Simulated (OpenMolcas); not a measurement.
**Tm²⁺ among point charges: CASSCF and CASPT2 levels and susceptibility**

Aim: the splitting of the states of Tm²⁺ in the field of 2 point charges, its lowest levels with spin-orbit coupling and its magnetic susceptibility.

Method: state-averaged CASSCF and CASPT2, spin-orbit coupling by RASSI with atomic mean-field integrals. Code: OpenMolcas 26.06.

## Step 1: The system

| Quantity | Value |
| --- | --- |
| Species | Tm²⁺ (thulium, Z = 69, 67 electrons) |
| Basis | ANO-RCC-VDZP [7s6p4d2f1g], 68 functions |
| Scalar Hamiltonian | DKH2, point nucleus |
| Inactive shells | 1s 2s 2p 3s 3p 3d 4s 4p 4d 5s 5p |
| Active space | 13 electrons in 7 orbitals (4f) |
| Some configurations of this space | 4f¹³ |
| Orbitals | optimised for the highest spin of each parity, averaged over all roots |

The outer shells:

4f13
```
4f [↑↓][↑↓][↑↓][↑↓][↑↓][↑↓][↑ ]
```

The ion sits among 2 point charges of -0.5 e arranged as a linear pair (D∞h), 2.7 Å from the ion.

Each step is its own input file, run in one work folder so that later steps find the files of earlier ones. Labels, J, g values, rates, χT and fits are worked out afterwards by a script from the matrices that RASSI stores. The input lists half of the charges; inversion (Group=XYZ) makes the rest.

## Step 2: One- and two-electron integrals

File a.inp:

```
&GATEWAY
Coord
1

Tm 0.0 0.0 0.0
Basis=ANO-RCC-VDZP
Group=XYZ
NoMove
AngMom=0.0 0.0 0.0
AMFI
XField
1 Angstrom 0
0.000000 0.000000 2.700000 -0.500000
&SEWARD
```

Started as:

```bash
> OMP_NUM_THREADS=1 MOLCAS_MEM=2252 MOLCAS_PROJECT=a pymolcas a.inp > a.log
```

The log of the run:

```text
Basis set label: TM.ANO-RCC...7S6P4D2F1G.

      Electronic valence basis set:
      ------------------
      Associated Effective Charge  69.000000 au
      Associated Actual Charge     69.000000 au
      Nuclear Model: Point charge

      Shell  nPrim  nBasis  Cartesian Spherical Contaminant
         s      25       7        X
         p      22       6        X
         d      15       4                 X
         f      11       2                 X
         g       4       1                 X
                  Relativistic Douglas-Kroll-Hess integrals:
                    - DKH order of Hamiltonian: 2
                    - DKH order of Properties : 0
                  Atomic mean-field integrals
```

## Step 3: CASSCF: doublets of odd parity, 7 roots

File a.inp:

```
&RASSCF
FileOrb=start.orb
Symmetry=2
Spin=2
nActEl=13 0 0
Inactive=15 12
Ras2=0 7
CIRoot=7 7 1
SDav=7
CIMx=300
Iter=120 100
PrWF=0.3
OrbListing=Nothing
MaxOrb=0
>>> COPY $Project.JobIph JOB001
```

start.orb holds the contracted functions of the basis, ordered by shell, or the orbitals of the step before.

The log of the run:

```text
Wave function specifications:
      -----------------------------

      Number of closed shell electrons          54
      Number of electrons in active shells      13
      Max number of holes in RAS1 space          0
      Max nr of electrons in RAS3 space          0
      Number of inactive orbitals               27
      Number of active orbitals                  7
      Number of secondary orbitals              34
      Spin quantum number                      0.5
      State symmetry                             2
Orbital specifications:
      -----------------------

      Symmetry species                           1   2
                                                ag  au
      Frozen orbitals                            0   0
      Inactive orbitals                         15  12
      Active orbitals                            0   7
      RAS1 orbitals                              0   0
      RAS2 orbitals                              0   7
      RAS3 orbitals                              0   0
      Secondary orbitals                        21  13
      Deleted orbitals                           0   0
      Number of basis functions                 36  32
      Number of CSFs                             7
      Number of root(s) required                 7
      Iter CI   SX   CI       RASSCF       Energy    max ROT     max BLB   max BLB  Level Ln srch  Step   QN
          iter iter root      energy       change     param      element    value   shift minimum  type update
 Nr of preliminary CI iterations:   1
      Total energies have been shifted. Add               -13000.00 au
        1   1   10    0  -554.47953951    0.00E+00   2.01E-02   19  32 2 -1.23E-01*  0.00   0.00    SX    NO
        2   1    8    0  -554.47363395    5.91E-03*  2.64E-02   16  29 2  1.66E-01*  0.00   0.00    SX    NO
        3   1   10    0  -554.45861793    1.50E-02*  3.69E-02   19  32 2 -2.27E-01*  0.00   0.00    SX    NO
        4   1    8    0  -554.42761269    3.10E-02* -4.96E-02   19  32 2  3.25E-01*  0.00   0.00    SX    NO
        5   1   10    0  -554.38426994    4.33E-02*  3.60E-02   19  32 2 -4.11E-01*  0.00   0.43    SX   YES
        6   1    8    0  -554.48198074   -9.77E-02* -7.90E-03   13  26 2  1.17E-01*  0.00   0.78    QN   YES
        7   1    7    0  -554.49020753   -8.23E-03*  4.27E-04   10  23 2  1.98E-03*  0.00   1.00    QN   YES
        8   1    6    0  -554.49021314   -5.61E-06* -4.03E-05   10  20 2 -1.32E-04*  0.00   1.06    QN   YES
        9   1    5    0  -554.49021318   -3.27E-08* -9.39E-06    9  25 2 -2.00E-05   0.00   1.04    QN   YES
       10   1    4    0  -554.49021318   -2.53E-10   4.37E-06   16  22 2 -2.50E-06   0.00   1.09    QN   YES
      Convergence after 10 iterations
       11   1    4    0  -554.49021318   -4.18E-11   4.37E-06    9  25 2  1.14E-06   0.00   1.09    QN   YES
      Natural orbitals and occupation numbers for root  1
      sym 2:   2.000000   2.000000   2.000000   1.000000   2.000000   2.000000   2.000000
      Natural orbitals and occupation numbers for root  2
      sym 2:   2.000000   2.000000   2.000000   2.000000   1.000000   2.000000   2.000000
      Natural orbitals and occupation numbers for root  3
      sym 2:   2.000000   2.000000   1.000000   2.000000   2.000000   2.000000   2.000000
::    RASSCF root number  1 Total energy: -13554.49172079
::    RASSCF root number  2 Total energy: -13554.49125497
::    RASSCF root number  3 Total energy: -13554.49125497
::    RASSCF root number  4 Total energy: -13554.49011082
::    RASSCF root number  5 Total energy: -13554.49011082
::    RASSCF root number  6 Total energy: -13554.48851994
::    RASSCF root number  7 Total energy: -13554.48851994
```

## Step 4: RASSI: spin-orbit coupling between the states

File a.inp:

```
&RASSI
NrOfJobIphs=1 7
1 2 3 4 5 6 7
IphNames
JOB001
EJob
SpinOrbit
DIPRint=1.0
SOCoupling=1000.0
Subsets=2
Property=9
'ANGMOM' 1 'ANGMOM' 2 'ANGMOM' 3 'MLTPL  1' 1 'MLTPL  1' 2 'MLTPL  1' 3
'AMFI' 1 'AMFI' 2 'AMFI' 3
SOProperty=3
'ANGMOM' 1 'ANGMOM' 2 'ANGMOM' 3
```

The log of the run:

```text
SPIN-FREE ENERGIES:
  (Shifted by EMIN (a.u.) =     -13554.4917207921)

 SF State       Relative EMIN(au)   Rel lowest level(eV)    D:o, cm**(-1)      L_eff

     1             0.0000000000        0.0000000000              0.0000         3.0
     2             0.0004658262        0.0126757776            102.2370         3.0
     3             0.0004658262        0.0126757776            102.2370         3.0
     4             0.0016099749        0.0438096499            353.3487         3.0
     5             0.0016099749        0.0438096499            353.3487         3.0
     6             0.0032008563        0.0870997377            702.5068         3.0
     7             0.0032008563        0.0870997377            702.5068         3.0
     Dipole printing threshold changed to   1.00000000E+00
Eigenvalues of complex Hamiltonian:
   -----------------------------------
  (Shifted by EMIN (a.u.) =     -13554.4917207921)

 SO State       Relative EMIN(au)   Rel lowest level(eV)    D:o, cm**(-1)     J-value

     1            -0.0170856937        0.0000000000              0.0000         3.5
     2            -0.0170856937        0.0000000000              0.0000         3.5
     3            -0.0164847792        0.0163517169            131.8855         3.2
     4            -0.0164847792        0.0163517169            131.8855         3.2
     5            -0.0154216684        0.0452804353            365.2113         2.6
     6            -0.0154216684        0.0452804353            365.2113         2.6
     7            -0.0140286188        0.0831872470            670.9504         1.4
     8            -0.0140286188        0.0831872470            670.9504         1.4
     9             0.0233111252        1.0992534417           8866.0769         2.5
    10             0.0233111252        1.0992534417           8866.0769         2.5
    11             0.0243043948        1.1262816860           9084.0744         2.1
    12             0.0243043948        1.1262816860           9084.0744         2.1
    13             0.0259585552        1.1712936825           9447.1207         1.2
    14             0.0259585552        1.1712936825           9447.1207         1.2
Weights of the five most important spin-orbit-free states for each spin-orbit state.

 SO State  Total energy (au)           Spin-free states, spin, and weights
 -------------------------------------------------------------------------------------------------------
    1        -0.017086       1 0.5  0.5771    2 0.5  0.2115    3 0.5  0.2115    4 0.5  0.0000    5 0.5  0.0000
    2        -0.017086       1 0.5  0.5771    2 0.5  0.2115    3 0.5  0.2115    4 0.5  0.0000    5 0.5  0.0000
    3        -0.016485       3 0.5  0.3628    2 0.5  0.3628    4 0.5  0.1372    5 0.5  0.1372    1 0.5  0.0000
    4        -0.016485       3 0.5  0.3628    2 0.5  0.3628    4 0.5  0.1372    5 0.5  0.1372    1 0.5  0.0000
    5        -0.015422       5 0.5  0.4332    4 0.5  0.4332    6 0.5  0.0668    7 0.5  0.0668    3 0.5  0.0000
    6        -0.015422       5 0.5  0.4332    4 0.5  0.4332    6 0.5  0.0668    7 0.5  0.0668    3 0.5  0.0000
    7        -0.014029       7 0.5  0.5000    6 0.5  0.5000    4 0.5  0.0000    5 0.5  0.0000    3 0.5  0.0000
    8        -0.014029       7 0.5  0.5000    6 0.5  0.5000    4 0.5  0.0000    5 0.5  0.0000    3 0.5  0.0000
    9         0.023311       1 0.5  0.4229    2 0.5  0.2885    3 0.5  0.2885    4 0.5  0.0000    5 0.5  0.0000
   10         0.023311       1 0.5  0.4229    2 0.5  0.2885    3 0.5  0.2885    4 0.5  0.0000    5 0.5  0.0000
   11         0.024304       4 0.5  0.3628    5 0.5  0.3628    3 0.5  0.1372    2 0.5  0.1372    1 0.5  0.0000
   12         0.024304       4 0.5  0.3628    5 0.5  0.3628    3 0.5  0.1372    2 0.5  0.1372    1 0.5  0.0000
```

Time for these steps: 2.1 s (1 thread of Arm Neoverse V2, shared host).

Spin-free states, with their symmetry labels:

| state | degeneracy | E (cm-1) | free-ion L (%) |
| --- | --- | --- | --- |
| 2Sigma | 1 | 0 | F (100) |
| 2Pi | 2 | 102 | F (100) |
| 2Delta | 2 | 353 | F (100) |
| 2Phi | 2 | 703 | F (100) |

With spin-orbit coupling:

```
E (cm-1)  Degeneracy  2S+1     J  abs mJ (%)               g
     0.0           2     2  3.50   1/2 (100)  1.15 4.58 4.58
   131.9           2     2  3.50   3/2 (100)  0.00 0.00 3.45
   365.2           2     2  3.50   5/2 (100)  0.00 0.00 5.73
   671.0           2     2  3.50   7/2 (100)  0.00 0.00 8.00
    8866           2     2  2.50   1/2 (100)  0.85 2.58 2.58
    9084           2     2  2.50   3/2 (100)  0.00 0.00 2.55
    9447           2     2  2.50   5/2 (100)  0.00 0.00 4.27
```

Principal g values are given for doublets only; a zero marks a field direction without first-order Zeeman splitting.

Powder χT (cm³ K/mol): 1.38 at 2 K, 1.42 at 5 K, 1.48 at 10 K, 1.61 at 20 K, 1.96 at 50 K, 2.25 at 100 K, 2.37 at 150 K, 2.43 at 200 K, 2.47 at 250 K, 2.50 at 300 K.

Stevens parameters of the J = 7/2 multiplet, 671 cm⁻¹ wide (cm⁻¹): B20 = 1.852e+01, B40 = -2.417e-02, B60 = 1.916e-04.

## Step 5: CASPT2: IPEA 0.25, imaginary shift 0.1 (closed shells correlated: 5s 5p)

File a.inp:

```
>>> COPY JOB001 $Project.JobIph
&CASPT2
Multistate=7 1 2 3 4 5 6 7
NoMult
Frozen=14 9
IPEA=0.25
Imaginary=0.1
MaxIter=60
WThr=0.0 0.3 0.05
PrWF=0.5
NoMix
```

Started as:

```bash
> OMP_NUM_THREADS=1 MOLCAS_MEM=2252 MOLCAS_PROJECT=a pymolcas a.inp > a.log
```

The log of the run:

```text
Orbital specifications:
      -----------------------

      Symmetry species                           1   2
                                                ag  au
      Frozen orbitals                           14   9
      Inactive orbitals                          1   3
      Active orbitals                            0   7
      Secondary orbitals                        21  13
      Deleted orbitals                           0   0
      Number of basis functions                 36  32
Type of calculation                        SS-CASPT2
      Fock operator                              state-specific
      IPEA shift                                 0.25
      Real shift                                 0.00
      Imaginary shift                            0.10
      The input orbitals will be transformed to quasi-canonical
Reference energy:      -13554.4917207921
      E2 (Non-variational):      -1.0154514283
      Shift correction:          -0.0003241772
      E2 (Variational):          -1.0157756055
      Total energy:          -13555.5074963976
      Residual norm:              0.0000000356
      Reference weight:           0.86314
      Contributions to the CASPT2 correlation energy
      Active & Virtual Only:         -0.5625394085
      One Inactive Excited:          -0.3082418162
      Two Inactive Excited:          -0.1446702036
Reference energy:      -13554.4912549659
      E2 (Non-variational):      -1.0155586785
      Shift correction:          -0.0003241999
      E2 (Variational):          -1.0158828784
      Total energy:          -13555.5071378443
      Residual norm:              0.0000000400
      Reference weight:           0.86309
      Contributions to the CASPT2 correlation energy
      Active & Virtual Only:         -0.5625726001
      One Inactive Excited:          -0.3083113896
      Two Inactive Excited:          -0.1446746888
::    CASPT2 Root  1     Total energy: -13555.50749640
::    CASPT2 Root  2     Total energy: -13555.50713784
::    CASPT2 Root  3     Total energy: -13555.50713785
::    CASPT2 Root  4     Total energy: -13555.50547859
::    CASPT2 Root  5     Total energy: -13555.50547908
::    CASPT2 Root  6     Total energy: -13555.50413200
::    CASPT2 Root  7     Total energy: -13555.50413200
```

Time for this run: 1.3 s (1 thread of Arm Neoverse V2, shared host).

SS-CASPT2: lowest energy less the reference's lowest, -1.0158 hartree; reference weights 0.863.

Spin-free states, with their symmetry labels:

| state | degeneracy | E (cm-1) | free-ion L (%) |
| --- | --- | --- | --- |
| 2Sigma | 1 | 0 | F (100) |
| 2Pi | 2 | 79 | F (100) |
| 2Delta | 2 | 443 | F (100) |
| 2Phi | 2 | 738 | F (100) |

With spin-orbit coupling:

| E (cm-1) | Degeneracy | 2S+1 | J | abs mJ (%) | g |
| --- | --- | --- | --- | --- | --- |
| 0 | 2 | 2 | 3.50 | 1/2 (100) | 1.15 4.58 4.58 |
| 150 | 2 | 2 | 3.50 | 3/2 (100) | 0.00 0.00 3.46 |
| 460 | 2 | 2 | 3.50 | 5/2 (100) | 0.00 0.00 5.73 |
| 720 | 2 | 2 | 3.50 | 7/2 (100) | 0.00 0.00 8.00 |
| 8860 | 2 | 2 | 2.50 | 1/2 (100) | 0.85 2.57 2.57 |
| 9150 | 2 | 2 | 2.50 | 3/2 (100) | 0.00 0.00 2.54 |
| 9500 | 2 | 2 | 2.50 | 5/2 (100) | 0.00 0.00 4.27 |

Powder χT (cm³ K/mol): 1.37 at 2 K, 1.41 at 5 K, 1.47 at 10 K, 1.58 at 20 K, 1.90 at 50 K, 2.20 at 100 K, 2.33 at 150 K, 2.40 at 200 K, 2.44 at 250 K, 2.47 at 300 K.

## Step 6: The methods side by side

A. CASSCF
B. SS-CASPT2, IPEA 0.25, imaginary shift 0.1 (closed shells correlated: 5s 5p)

| method | ground state | first state of that spin (cm-1) | first gap with spin-orbit (cm-1) | χT at 300 K |
| --- | --- | --- | --- | --- |
| A | 2Sigma | 2Pi 102.2 | 131.9 | 2.50 |
| B | 2Sigma | 2Pi 78.69 | 149.0 | 2.47 |

## Step 7: Outcome

```
                                            quantity                                                                        value
                                              method  SS-CASPT2, IPEA 0.25, imaginary shift 0.1 (closed shells correlated: 5s 5p)
                              spin-free ground state                                           2Sigma, 1-fold in its orbital part
first state of the same spin within the active space                                                             2Pi at 78.7 cm⁻¹
                                        lowest level                                                 2-fold, g = 1.15, 4.58, 4.58
                                          next level                                                                   149.0 cm⁻¹
                                         χT at 300 K                                                               2.47 cm³ K/mol
                           effective moment at 300 K                                                                      4.45 μB
```

Cost by method:

| method | time of its own steps | time with the reference |
| --- | --- | --- |
| A. CASSCF | 2.1 s | 2.1 s |
| B. SS-CASPT2, IPEA 0.25, imaginary shift 0.1, +5s 5p | 1.3 s | 3.4 s |

Times are of one thread on a shared host.

In words: The spin-free ground state (2Sigma) comes to 100 % from free-ion F terms and keeps the highest spin of the shell. This is an electrostatic model: the charges have no orbitals.
